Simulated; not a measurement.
# Ti4O5: the cost of one run

Program: an electronic-structure code. Level of theory: DFT PBE, scalar-relativistic, plane waves, PAW. These are calculated values, not measurements.

### 1 The structure to begin with

Symmetry: I4/m, No. 87, tetragonal system. Conventional cell: a = 6.612 Å, b = 6.612 Å, c = 4.151 Å, α = 90.00°, β = 90.00°, γ = 90.00°. Around Ti (site symmetry m) lie 6 O at 2.01 to 2.14 Å. Around O (site symmetry m) lie 5 Ti at 2.08 to 2.14 Å. O (site symmetry 4/m) has 4 Ti at 2.01 Å in its first shell of neighbours.

Coordinates:

```cif
data_structure
_symmetry_space_group_name_H-M 'P 1'
_symmetry_Int_Tables_number 1
_cell_length_a 7.7861
_cell_length_b 7.7861
_cell_length_c 10.2310
_cell_angle_alpha 71.071
_cell_angle_beta 71.071
_cell_angle_gamma 73.813
_cell_volume 544.43
loop_
_atom_site_label
_atom_site_type_symbol
_atom_site_fract_x
_atom_site_fract_y
_atom_site_fract_z
_atom_site_occupancy
Ti1 Ti 0.66638 0.05853 0.41262 1
Ti2 Ti 0.66638 0.05853 0.91262 1
Ti3 Ti 0.99972 0.39187 0.41262 1
Ti4 Ti 0.99972 0.39187 0.91262 1
Ti5 Ti 0.33305 0.72520 0.41262 1
Ti6 Ti 0.33305 0.72520 0.91262 1
Ti7 Ti 0.98607 0.81131 0.30393 1
Ti8 Ti 0.98607 0.81131 0.80393 1
Ti9 Ti 0.31940 0.14465 0.30393 1
Ti10 Ti 0.31940 0.14465 0.80393 1
Ti11 Ti 0.65274 0.47798 0.30393 1
Ti12 Ti 0.65274 0.47798 0.80393 1
Ti13 Ti 0.34726 0.52202 0.19607 1
Ti14 Ti 0.34726 0.52202 0.69607 1
Ti15 Ti 0.68060 0.85535 0.19607 1
Ti16 Ti 0.68060 0.85535 0.69607 1
Ti17 Ti 0.01393 0.18869 0.19607 1
Ti18 Ti 0.01393 0.18869 0.69607 1
Ti19 Ti 0.66695 0.27480 0.08738 1
Ti20 Ti 0.66695 0.27480 0.58738 1
Ti21 Ti 0.00028 0.60813 0.08738 1
Ti22 Ti 0.00028 0.60813 0.58738 1
Ti23 Ti 0.33362 0.94147 0.08738 1
Ti24 Ti 0.33362 0.94147 0.58738 1
O1 O 0.16434 0.76246 0.10981 1
O2 O 0.16434 0.76246 0.60981 1
O3 O 0.49767 0.09579 0.10981 1
O4 O 0.49767 0.09579 0.60981 1
O5 O 0.83100 0.42912 0.10981 1
O6 O 0.83100 0.42912 0.60981 1
O7 O 0.82321 0.04283 0.20094 1
O8 O 0.82321 0.04283 0.70094 1
O9 O 0.15654 0.37616 0.20094 1
O10 O 0.15654 0.37616 0.70094 1
O11 O 0.48988 0.70950 0.20094 1
O12 O 0.48988 0.70950 0.70094 1
O13 O 0.51012 0.29050 0.29906 1
O14 O 0.51012 0.29050 0.79906 1
O15 O 0.84346 0.62384 0.29906 1
O16 O 0.84346 0.62384 0.79906 1
O17 O 0.17679 0.95717 0.29906 1
O18 O 0.17679 0.95717 0.79906 1
O19 O 0.16900 0.57088 0.39019 1
O20 O 0.16900 0.57088 0.89019 1
O21 O 0.50233 0.90421 0.39019 1
O22 O 0.50233 0.90421 0.89019 1
O23 O 0.83566 0.23754 0.39019 1
O24 O 0.83566 0.23754 0.89019 1
O25 O 0.50000 0.50000 0.00000 1
O26 O 0.50000 0.50000 0.50000 1
O27 O 0.83333 0.83333 0.00000 1
O28 O 0.83333 0.83333 0.50000 1
O29 O 0.16667 0.16667 0.00000 1
O30 O 0.16667 0.16667 0.50000 1
```

The runs take a perfect supercell of 54 atoms; the defect goes to fractional position (0.333, 0.333, 0.500).

### 2 The perfect supercell

Input file input.yaml:

```yaml
crystal:
  lattice:
    - [3.306168, -3.306168, -6.225856]
    - [-3.306168, 3.306168, -6.225856]
    - [6.612336, 6.612336, -4.150571]
  atoms:
    - { symbol: Ti, position: [0.666384, 0.058534, 0.412623] }
    - { symbol: Ti, position: [0.666384, 0.058534, 0.912623] }
    - { symbol: Ti, position: [0.999718, 0.391867, 0.412623] }
    - { symbol: Ti, position: [0.999718, 0.391867, 0.912623] }
    - { symbol: Ti, position: [0.333051, 0.725201, 0.412623] }
    - { symbol: Ti, position: [0.333051, 0.725201, 0.912623] }
    - { symbol: Ti, position: [0.986069, 0.811314, 0.303925] }
    - { symbol: Ti, position: [0.986069, 0.811314, 0.803925] }
    - { symbol: Ti, position: [0.319402, 0.144648, 0.303925] }
    - { symbol: Ti, position: [0.319402, 0.144648, 0.803925] }
    - { symbol: Ti, position: [0.652736, 0.477981, 0.303925] }
    - { symbol: Ti, position: [0.652736, 0.477981, 0.803925] }
    - { symbol: Ti, position: [0.347264, 0.522019, 0.196075] }
    - { symbol: Ti, position: [0.347264, 0.522019, 0.696075] }
    - { symbol: Ti, position: [0.680598, 0.855352, 0.196075] }
    - { symbol: Ti, position: [0.680598, 0.855352, 0.696075] }
    - { symbol: Ti, position: [0.013931, 0.188686, 0.196075] }
    - { symbol: Ti, position: [0.013931, 0.188686, 0.696075] }
    - { symbol: Ti, position: [0.666949, 0.274799, 0.087377] }
    - { symbol: Ti, position: [0.666949, 0.274799, 0.587377] }
    - { symbol: Ti, position: [0.000282, 0.608133, 0.087377] }
    - { symbol: Ti, position: [0.000282, 0.608133, 0.587377] }
    - { symbol: Ti, position: [0.333616, 0.941466, 0.087377] }
    - { symbol: Ti, position: [0.333616, 0.941466, 0.587377] }
    - { symbol: O, position: [0.164336, 0.762457, 0.10981] }
    - { symbol: O, position: [0.164336, 0.762457, 0.60981] }
    - { symbol: O, position: [0.49767, 0.09579, 0.10981] }
    - { symbol: O, position: [0.49767, 0.09579, 0.60981] }
    - { symbol: O, position: [0.831003, 0.429124, 0.10981] }
    - { symbol: O, position: [0.831003, 0.429124, 0.60981] }
    - { symbol: O, position: [0.82321, 0.04283, 0.20094] }
    - { symbol: O, position: [0.82321, 0.04283, 0.70094] }
    - { symbol: O, position: [0.156544, 0.376163, 0.20094] }
    - { symbol: O, position: [0.156544, 0.376163, 0.70094] }
    - { symbol: O, position: [0.489877, 0.709497, 0.20094] }
    - { symbol: O, position: [0.489877, 0.709497, 0.70094] }
    - { symbol: O, position: [0.510124, 0.290503, 0.29906] }
    - { symbol: O, position: [0.510124, 0.290503, 0.79906] }
    - { symbol: O, position: [0.843456, 0.623837, 0.29906] }
    - { symbol: O, position: [0.843456, 0.623837, 0.79906] }
    - { symbol: O, position: [0.17679, 0.95717, 0.29906] }
    - { symbol: O, position: [0.17679, 0.95717, 0.79906] }
    - { symbol: O, position: [0.168997, 0.570876, 0.39019] }
    - { symbol: O, position: [0.168997, 0.570876, 0.89019] }
    - { symbol: O, position: [0.50233, 0.90421, 0.39019] }
    - { symbol: O, position: [0.50233, 0.90421, 0.89019] }
    - { symbol: O, position: [0.835664, 0.237543, 0.39019] }
    - { symbol: O, position: [0.835664, 0.237543, 0.89019] }
    - { symbol: O, position: [0.5, 0.5, 0.0] }
    - { symbol: O, position: [0.5, 0.5, 0.5] }
    - { symbol: O, position: [0.833334, 0.833333, 0.0] }
    - { symbol: O, position: [0.833334, 0.833333, 0.5] }
    - { symbol: O, position: [0.166666, 0.166667, 0.0] }
    - { symbol: O, position: [0.166666, 0.166667, 0.5] }
basis:
  ecutwfc: 420
  fft_grid_basis: typed
kpoints:
  mp_grid: { grid: [2, 2, 1] }
hamiltonian:
  xc: pbe
  pseudopotentials: { kind: paw }
scf:
  occupations: { method: gaussian, width: 0.05 }
output:
  forces: true
  stress: false
  eigenvalues: true
  bader: false
  write_density: true
  volumetric_format: npy
```

Started as:

```bash
$ dft run input.yaml --threads 8 --pin off --max-ram 16384MiB --backend cpu --events-out ev --progress --plain --runs-dir out
```

What time and memory should one allow on 8 threads of Intel Xeon Platinum 8259CL at 2.50GHz (Skylake/Cascade Lake), shared host?

About 7.4 s, with a peak of 3.1 GiB.
